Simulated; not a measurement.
# SiGeH6 (singlet): correlated methods under varied settings at distance Ge1–H5 along a hydrogen transfer = 2.280 Å

What do other methods and options give for SiGeH6 (singlet) at this geometry, and how long do they take?

Computed with an electronic-structure code, Gaussian basis. Level: the settings change from run to run.

8 further runs of the same task are left out: 6 that didn't finish, 2 set aside as unsound or not needed.

### 1 The geometry

The geometry derives from fragments relaxed apart (PBE0/def2-TZVP) and kept rigid, so it is no stationary point. A hydrogen atom is moved between rigid fragments. No spin-orbit coupling is included. The filled d shell of Ge may be among the frozen orbitals whatever the setting's name suggests; the logs give the count.

8 atoms, charge 0, spin multiplicity 1.

Atoms are counted from 1 here; the program's logs count them from 0.

Bond lengths: Ge1–H2 1.534 Å, Ge1–H3 1.534 Å, Ge1–H4 1.534 Å, H5–Si6 1.564 Å, Si6–H7 1.526 Å, Si6–H8 1.526 Å. Angles: H2–Ge1–H3 109.5°, H2–Ge1–H4 109.5°, H3–Ge1–H4 109.5°, H5–Si6–H7 113.7°, H5–Si6–H8 113.7°, H7–Si6–H8 91.2°.

### 2 BCCD on RHF/def2-mTZVP

The input, in.yaml:

```yaml
crystal:
  periodic: [false, false, false]
  atoms:
    - {symbol: Ge, position_ang: [-1.102294, 0.016507, 0.000000]}
    - {symbol: H, position_ang: [-1.613744, 1.463106, 0.000001]}
    - {symbol: H, position_ang: [-1.613743, -0.706793, 1.252791]}
    - {symbol: H, position_ang: [-1.613744, -0.706793, -1.252792]}
    - {symbol: H, position_ang: [1.177706, 0.016507, 0.000000]}
    - {symbol: Si, position_ang: [2.741706, 0.016507, 0.000000]}
    - {symbol: H, position_ang: [3.353887, -0.857778, 1.090012]}
    - {symbol: H, position_ang: [3.353887, -0.857777, -1.090013]}
basis:
  gaussian: {orbitals: def2-mTZVP}
magnetization: {spin_polarized: false}
correlation: {method: bccd, electrons: outside_noble_gas, diis_vectors: 4}
scf: {lower_state_search: off}
output: {forces: true}
```

Started as:

```sh
$ dft run in.yaml --threads 1 --pin off --events-out ev --progress --plain --max-ram 2393MiB
```

Standard output:

```text
Functional definition: HF
  name "HF"
  cite "Fock, Z. Phys. 61, 126 (1930) doi:10.1007/BF01340294"
  parent pbe
  exchange = exact_x
  correlation = 0
these checks for a lower state are left out or cut short: starts, cluster_reference, orbital_swaps, neighbouring_geometries, increment
741 factors; integrals over basis functions are off by at most 7.2e-4 eV
mean field evaluation 1: about -64424.8699 eV, gradient 1.4e1 eV
mean field evaluation 2: about -64424.8699 eV, gradient 1.4e1 eV
mean field evaluation 4: about -64425.9621 eV, gradient 3.0e0 eV
mean field evaluation 8: about -64425.9882 eV, gradient 2.6e-3 eV
mean field -64425.98823800 eV, -2367.6113982431 hartree, gradient 2.0e-6 eV, S^2 0.000000; 0 other end points of the search recorded, 0 dependent functions left out; unrestricted orbitals would lower it
19 core orbitals not correlated: weight in the atoms' cores, before any rotation towards them, 1.000 or more for the frozen orbitals, at most 0.000 for the correlated occupied ones
reference -64425.98823800 eV, -2367.6113982431 hartree; 7, 7 occupied and 50, 50 virtual orbitals, 741 factors
second order -4.95964685 eV of doubles, -0.00000000 eV of singles
cycle   1  -5.83514775 eV  change   -8.8e-1 eV  update   1.3e-1
cycle   2  -6.21880265 eV  change   -3.8e-1 eV  update   6.3e-2
cycle   3  -6.43150722 eV  change   -2.1e-1 eV  update   4.8e-2
cycle   4  -6.41248699 eV  change    1.9e-2 eV  update   1.8e-2
cycle   5  -6.41540114 eV  change   -2.9e-3 eV  update   1.0e-2
cycle   6  -6.41118355 eV  change    4.2e-3 eV  update   3.8e-3
cycle   7  -6.41144613 eV  change   -2.6e-4 eV  update   1.8e-3
cycle   8  -6.41154924 eV  change   -1.0e-4 eV  update   7.6e-4
cycle   9  -6.41234809 eV  change   -8.0e-4 eV  update   2.7e-4
cycle  10  -6.41258143 eV  change   -2.3e-4 eV  update   1.8e-4
cycle  11  -6.41259584 eV  change   -1.4e-5 eV  update   5.1e-5
cycle  12  -6.41260423 eV  change   -8.4e-6 eV  update   3.2e-5
cycle  13  -6.41260239 eV  change    1.8e-6 eV  update   1.5e-5
cycle  14  -6.41260713 eV  change   -4.7e-6 eV  update   6.9e-6
cycle  15  -6.41260999 eV  change   -2.9e-6 eV  update   2.7e-6
the calculation of the forces begins
Total energy: -64432.40084799 eV, -2367.8470573136 hartree
Atom 0 at    -1.102294     0.016507     0.000000 Å, force     0.502887    -0.382947     0.000000 eV/Å
Atom 1 at    -1.613744     1.463106     0.000001 Å, force     0.121495     0.361421    -0.000000 eV/Å
Atom 2 at    -1.613743    -0.706793     1.252791 Å, force    -0.023505    -0.149690     0.284779 eV/Å
Atom 3 at    -1.613744    -0.706793    -1.252792 Å, force    -0.023505    -0.149690    -0.284779 eV/Å
Atom 4 at     1.177706     0.016507     0.000000 Å, force    -0.756353     0.403707    -0.000000 eV/Å
Atom 5 at     2.741706     0.016507     0.000000 Å, force     1.061661    -0.754226     0.000000 eV/Å
Atom 6 at     3.353887    -0.857778     1.090012 Å, force    -0.441340     0.335713     0.175892 eV/Å
Atom 7 at     3.353887    -0.857777    -1.090013 Å, force    -0.441340     0.335713    -0.175892 eV/Å
Dipole moment:    -0.134218     0.102860     0.000000 e Å
Checks for a lower state left out: starts, cluster_reference, orbital_swaps, neighbouring_geometries, increment
```

Run time: 6 s. Hardware: 1 thread of Intel Xeon Platinum 8375C at 2.90GHz, shared host; peak memory 0.25 GiB.

From the report: correlation -6.4126 eV; largest double amplitude 0.35.

### 3 CCSD(T) on RHF/STO-3G

in.yaml, as its differences from that of step 2:

```diff
@@ -12,6 +12,4 @@
 basis:
-  gaussian: {orbitals: def2-mTZVP}
+  gaussian: {orbitals: STO-3G}
 magnetization: {spin_polarized: false}
-correlation: {method: bccd, electrons: outside_noble_gas, diis_vectors: 4}
-scf: {lower_state_search: off}
-output: {forces: true}
+correlation: {method: ccsd_t, electrons: outside_noble_gas}
```

Launched as before.

Standard output:

```text
Functional definition: HF
  name "HF"
  cite "Fock, Z. Phys. 61, 126 (1930) doi:10.1007/BF01340294"
  parent pbe
  exchange = exact_x
  correlation = 0
348 factors; integrals over basis functions are off by at most 2.7e-5 eV
mean field evaluation 1: about -63691.1737 eV, gradient 8.8e0 eV
mean field evaluation 2: about -63691.1872 eV, gradient 8.8e0 eV
mean field evaluation 4: about -63691.6522 eV, gradient 1.2e0 eV
mean field evaluation 8: about -63691.6626 eV, gradient 6.0e-3 eV
mean field evaluation 16: about -63691.6626 eV, gradient 6.7e-6 eV
mean field -63691.66256646 eV, -2340.6254275580 hartree, gradient 6.7e-6 eV, S^2 0.000000; 0 other end points of the search recorded, 0 dependent functions left out; unrestricted orbitals would lower it
unrestricted determinant -63693.44011086 eV, -2340.6907511096 hartree, S^2 0.9396
19 core orbitals not correlated, not the lowest: weight in the atoms' cores, before any rotation towards them, 0.625 or more for the frozen orbitals, at most 0.322 for the correlated occupied ones
reference -63691.66256646 eV, -2340.6254275580 hartree; 7, 7 occupied and 7, 7 virtual orbitals, 348 factors
second order -2.97754779 eV of doubles, -0.00000000 eV of singles
cycle   1  -3.65470633 eV  change    -1.0e0 eV  update   1.3e-1
cycle   2  -4.11508854 eV  change   -4.6e-1 eV  update   8.4e-2
cycle   3  -4.35574757 eV  change   -2.4e-1 eV  update   5.7e-2
cycle   4  -4.78906369 eV  change   -4.3e-1 eV  update   4.1e-2
cycle   5  -4.72086427 eV  change    6.8e-2 eV  update   7.6e-3
cycle   6  -4.74926579 eV  change   -2.8e-2 eV  update   3.4e-3
cycle   7  -4.74852528 eV  change    7.4e-4 eV  update   9.4e-4
cycle   8  -4.74544564 eV  change    3.1e-3 eV  update   3.5e-4
cycle   9  -4.74648531 eV  change   -1.0e-3 eV  update   1.8e-4
cycle  10  -4.74660107 eV  change   -1.2e-4 eV  update   3.6e-5
cycle  11  -4.74655661 eV  change    4.4e-5 eV  update   1.1e-5
cycle  12  -4.74655471 eV  change    1.9e-6 eV  update   3.2e-6
cycle  13  -4.74655054 eV  change    4.2e-6 eV  update   1.7e-6
perturbative correction -0.15921176 eV, -0.0058509244 hartree
WARN: these amplitudes may be one of several solutions (largest doubles amplitude 0.51, level shift 1.93 eV)
Total energy: -63696.56832876 eV, -2340.8057109974 hartree
```

It took 0.66 s on 1 thread of Intel Xeon Platinum 8375C at 2.90GHz, shared host.

From the report: correlation -4.9058 eV; T1 0.027; largest double amplitude 0.51. The report flags that the cluster equations may have other roots.

### 4 CCSD(T) on RHF/def2-mTZVP

in.yaml, as its differences from that of step 3:

```diff
@@ -12,3 +12,3 @@
 basis:
-  gaussian: {orbitals: STO-3G}
+  gaussian: {orbitals: def2-mTZVP}
 magnetization: {spin_polarized: false}
```

Launched as before.

Standard output:

```text
Functional definition: HF
  name "HF"
  cite "Fock, Z. Phys. 61, 126 (1930) doi:10.1007/BF01340294"
  parent pbe
  exchange = exact_x
  correlation = 0
741 factors; integrals over basis functions are off by at most 7.2e-4 eV
mean field evaluation 1: about -64424.8699 eV, gradient 1.4e1 eV
mean field evaluation 2: about -64424.8699 eV, gradient 1.4e1 eV
mean field evaluation 4: about -64425.9621 eV, gradient 3.0e0 eV
mean field evaluation 8: about -64425.9882 eV, gradient 2.6e-3 eV
mean field evaluation 16: about -64425.9886 eV, gradient 4.9e-2 eV
mean field evaluation 32: about -64422.0980 eV, gradient 1.7e1 eV
mean field -64425.98823800 eV, -2367.6113982431 hartree, gradient 2.0e-6 eV, S^2 0.000000; 2 other end points of the search recorded, 0 dependent functions left out; unrestricted orbitals would lower it
unrestricted determinant -64427.25551432 eV, -2367.6579697890 hartree, S^2 0.9384
19 core orbitals not correlated: weight in the atoms' cores, before any rotation towards them, 1.000 or more for the frozen orbitals, at most 0.000 for the correlated occupied ones
reference -64425.98823800 eV, -2367.6113982431 hartree; 7, 7 occupied and 50, 50 virtual orbitals, 741 factors
second order -4.95964685 eV of doubles, -0.00000000 eV of singles
cycle   1  -5.79874120 eV  change   -8.4e-1 eV  update   1.3e-1
cycle   2  -6.27367689 eV  change   -4.7e-1 eV  update   6.4e-2
cycle   3  -6.44058069 eV  change   -1.7e-1 eV  update   4.1e-2
cycle   4  -6.42624001 eV  change    1.4e-2 eV  update   1.8e-2
cycle   5  -6.43461289 eV  change   -8.4e-3 eV  update   8.4e-3
cycle   6  -6.43176422 eV  change    2.8e-3 eV  update   3.2e-3
cycle   7  -6.43216185 eV  change   -4.0e-4 eV  update   1.3e-3
cycle   8  -6.43293821 eV  change   -7.8e-4 eV  update   5.1e-4
cycle   9  -6.43286512 eV  change    7.3e-5 eV  update   1.6e-4
cycle  10  -6.43274439 eV  change    1.2e-4 eV  update   5.3e-5
cycle  11  -6.43276084 eV  change   -1.6e-5 eV  update   2.0e-5
cycle  12  -6.43275765 eV  change    3.2e-6 eV  update   7.4e-6
perturbative correction -0.35299077 eV, -0.0129721714 hartree
Total energy: -64432.77398641 eV, -2367.8607698979 hartree
```

Wall time 4.1 s (1 thread of Intel Xeon Platinum 8375C at 2.90GHz, shared host).

From the report: correlation -6.7857 eV; T1 0.039; largest double amplitude 0.35.

### 5 MRCISD+Q(2,5)/STO-3G

in.yaml, as its differences from that of step 4:

```diff
@@ -12,4 +12,4 @@
 basis:
-  gaussian: {orbitals: def2-mTZVP}
-magnetization: {spin_polarized: false}
-correlation: {method: ccsd_t, electrons: outside_noble_gas}
+  gaussian: {orbitals: STO-3G}
+correlation: {method: fic_mrcisd_q, electrons: outside_noble_gas, active_space: {window: {electrons: 2, orbitals: 5}}}
+accuracy: high
```

The command is unchanged.

Standard output:

```text
Functional definition: HF
  name "HF"
  cite "Fock, Z. Phys. 61, 126 (1930) doi:10.1007/BF01340294"
  parent pbe
  exchange = exact_x
  correlation = 0
488 factors; integrals over basis functions are off by at most 1.7e-8 eV
mean field evaluation 1: about -63691.1752 eV, gradient 8.9e0 eV
mean field evaluation 2: about -63691.1898 eV, gradient 8.8e0 eV
mean field evaluation 4: about -63691.6525 eV, gradient 1.2e0 eV
mean field evaluation 8: about -63691.6627 eV, gradient 1.0e-2 eV
mean field -63691.66272813 eV, -2340.6254334992 hartree, gradient 4.7e-8 eV, S^2 0.000000; 0 other end points of the search recorded, 0 dependent functions left out; unrestricted orbitals would lower it
reference -63691.66272813 eV, -2340.6254334992 hartree; 26, 26 occupied and 7, 7 virtual orbitals, 488 factors
state -63693.58229477 eV, -2340.6959762721 hartree
contracted CI cycle   1: correlation 0.00000000 eV, 0.0000000000 hartree, residual 1.00e1 eV
contracted CI cycle   2: correlation -2.74507278 eV, -0.1008795641 hartree, residual 1.64e0 eV
contracted CI cycle   3: correlation -2.81444160 eV, -0.1034288212 hartree, residual 3.79e-1 eV
contracted CI cycle   4: correlation -2.81860789 eV, -0.1035819296 hartree, residual 1.03e-1 eV
contracted CI cycle   5: correlation -2.81888553 eV, -0.1035921325 hartree, residual 2.66e-2 eV
contracted CI cycle   6: correlation -2.81890231 eV, -0.1035927491 hartree, residual 7.06e-3 eV
contracted CI cycle   7: correlation -2.81890358 eV, -0.1035927959 hartree, residual 2.09e-3 eV
contracted CI cycle   8: correlation -2.81890369 eV, -0.1035927998 hartree, residual 6.54e-4 eV
contracted CI cycle   9: correlation -2.81890370 eV, -0.1035928002 hartree, residual 1.87e-4 eV
contracted CI cycle  10: correlation -2.81890370 eV, -0.1035928002 hartree, residual 5.70e-5 eV
contracted CI cycle  11: correlation -2.81890370 eV, -0.1035928002 hartree, residual 1.70e-5 eV
contracted CI cycle  12: correlation -2.81890370 eV, -0.1035928002 hartree, residual 4.69e-6 eV
contracted CI cycle  13: correlation -2.81890370 eV, -0.1035928002 hartree, residual 1.46e-6 eV
state -63693.58229477 eV, -2340.6959762721 hartree; corrected -63696.63294966 eV, -2340.8080857714 hartree
state -63693.58209454 eV, -2340.6959689139 hartree
contracted CI cycle   1: correlation 0.00000000 eV, 0.0000000000 hartree, residual 1.01e1 eV
contracted CI cycle   2: correlation -2.72570117 eV, -0.1001676705 hartree, residual 1.85e0 eV
contracted CI cycle   3: correlation -2.81358655 eV, -0.1033973985 hartree, residual 4.27e-1 eV
contracted CI cycle   4: correlation -2.81823827 eV, -0.1035683460 hartree, residual 9.63e-2 eV
contracted CI cycle   5: correlation -2.81847421 eV, -0.1035770167 hartree, residual 2.47e-2 eV
contracted CI cycle   6: correlation -2.81848937 eV, -0.1035775739 hartree, residual 8.89e-3 eV
contracted CI cycle   7: correlation -2.81849131 eV, -0.1035776450 hartree, residual 2.30e-3 eV
contracted CI cycle   8: correlation -2.81849144 eV, -0.1035776499 hartree, residual 7.49e-4 eV
contracted CI cycle   9: correlation -2.81849145 eV, -0.1035776504 hartree, residual 2.68e-4 eV
contracted CI cycle  10: correlation -2.81849145 eV, -0.1035776505 hartree, residual 8.15e-5 eV
contracted CI cycle  11: correlation -2.81849145 eV, -0.1035776505 hartree, residual 2.66e-5 eV
contracted CI cycle  12: correlation -2.81849145 eV, -0.1035776505 hartree, residual 7.41e-6 eV
state -63693.58209454 eV, -2340.6959689139 hartree; corrected -63696.63208776 eV, -2340.8080540973 hartree
state -63693.58229477 eV, -2340.6959762721 hartree; corrected -63696.63294966 eV, -2340.8080857714 hartree
1 active orbitals were swapped for others, from the solution at -63693.58111980 eV, -2340.6959330927 hartree to that at -63693.58132258 eV, -2340.6959405446 hartree; typed "places" are swapped only where nearly empty or full, and so, without "given_window_search", are "orbital_numbers", "shells" and a window whose orbitals a file names under [Active]
WARN: 1 active orbitals are nearly empty or full. The corrections depend on them more than the energy does, and are more stable in an active space without them
Total energy: -63696.63294966 eV, -2340.8080857714 hartree
```

Run time: 9 s. Hardware: 1 thread of Intel Xeon Platinum 8375C at 2.90GHz, shared host.

From the report: 13 determinants; active occupations 1.50, 0.50, 0.00, 0.00, 0.00. 

### 6 BCCD(T) on RHF/cc-pVDZ

in.yaml, as its differences from that of step 5:

```diff
@@ -12,4 +12,6 @@
 basis:
-  gaussian: {orbitals: STO-3G}
-correlation: {method: fic_mrcisd_q, electrons: outside_noble_gas, active_space: {window: {electrons: 2, orbitals: 5}}}
-accuracy: high
+  gaussian: {orbitals: cc-pVDZ}
+magnetization: {spin_polarized: false}
+correlation: {method: bccd_t, electrons: outside_noble_gas}
+scf: {lower_state_search: light}
+output: {forces: true}
```

The command is unchanged.

Standard output:

```text
Functional definition: HF
  name "HF"
  cite "Fock, Z. Phys. 61, 126 (1930) doi:10.1007/BF01340294"
  parent pbe
  exchange = exact_x
  correlation = 0
767 factors; integrals over basis functions are off by at most 1.2e-3 eV
mean field evaluation 1: about -64424.3504 eV, gradient 1.3e1 eV
mean field evaluation 2: about -64424.3536 eV, gradient 1.3e1 eV
mean field evaluation 4: about -64425.3081 eV, gradient 2.1e0 eV
mean field evaluation 8: about -64425.3311 eV, gradient 5.8e-4 eV
mean field evaluation 16: about -64425.3302 eV, gradient 2.6e-1 eV
mean field -64425.33107493 eV, -2367.5872479457 hartree, gradient 2.9e-6 eV, S^2 0.000000; 0 other end points of the search recorded, 0 dependent functions left out; unrestricted orbitals would lower it
mean field evaluation 32: about -64425.7506 eV, gradient 7.8e0 eV
unrestricted determinant -64426.65772653 eV, -2367.6360014929 hartree, S^2 0.9423
19 core orbitals not correlated: weight in the atoms' cores, before any rotation towards them, 1.000 or more for the frozen orbitals, at most 0.000 for the correlated occupied ones
reference -64425.33107493 eV, -2367.5872479457 hartree; 7, 7 occupied and 49, 49 virtual orbitals, 767 factors
second order -6.25128446 eV of doubles, -0.00000000 eV of singles
cycle   1  -7.31806130 eV  change    -1.1e0 eV  update   1.2e-1
cycle   2  -7.70890912 eV  change   -3.9e-1 eV  update   5.8e-2
cycle   3  -7.88011875 eV  change   -1.7e-1 eV  update   4.3e-2
cycle   4  -7.86457667 eV  change    1.6e-2 eV  update   1.7e-2
cycle   5  -7.86131519 eV  change    3.3e-3 eV  update   9.1e-3
cycle   6  -7.86011090 eV  change    1.2e-3 eV  update   3.6e-3
cycle   7  -7.85947520 eV  change    6.4e-4 eV  update   1.3e-3
cycle   8  -7.85996558 eV  change   -4.9e-4 eV  update   5.6e-4
cycle   9  -7.85987272 eV  change    9.3e-5 eV  update   1.9e-4
cycle  10  -7.85973365 eV  change    1.4e-4 eV  update   5.7e-5
cycle  11  -7.85975616 eV  change   -2.3e-5 eV  update   2.4e-5
cycle  12  -7.85976452 eV  change   -8.4e-6 eV  update   9.6e-6
cycle  13  -7.85977785 eV  change   -1.3e-5 eV  update   3.9e-6
cycle  14  -7.85978108 eV  change   -3.2e-6 eV  update   1.4e-6
perturbative correction -0.38610246 eV, -0.0141890038 hartree
the calculation of the forces begins
Total energy: -64433.57695847 eV, -2367.8902785766 hartree
Atom 0 at    -1.102294     0.016507     0.000000 Å, force     0.175314    -0.334257    -0.000000 eV/Å
Atom 1 at    -1.613744     1.463106     0.000001 Å, force     0.109891     0.276424     0.000000 eV/Å
Atom 2 at    -1.613743    -0.706793     1.252791 Å, force    -0.014151    -0.110942     0.215942 eV/Å
Atom 3 at    -1.613744    -0.706793    -1.252792 Å, force    -0.014151    -0.110942    -0.215942 eV/Å
Atom 4 at     1.177706     0.016507     0.000000 Å, force    -0.304665     0.375284     0.000000 eV/Å
Atom 5 at     2.741706     0.016507     0.000000 Å, force     0.861002    -0.798034     0.000000 eV/Å
Atom 6 at     3.353887    -0.857778     1.090012 Å, force    -0.406620     0.351235     0.254287 eV/Å
Atom 7 at     3.353887    -0.857777    -1.090013 Å, force    -0.406620     0.351235    -0.254287 eV/Å
Dipole moment:    -0.081676     0.102087    -0.000000 e Å
```

Wall time 12 s (1 thread of Intel Xeon Platinum 8375C at 2.90GHz, shared host); peak memory 0.28 GiB.

From the report: correlation -8.2459 eV; largest double amplitude 0.34.

(Continued in part 2 of 2.)
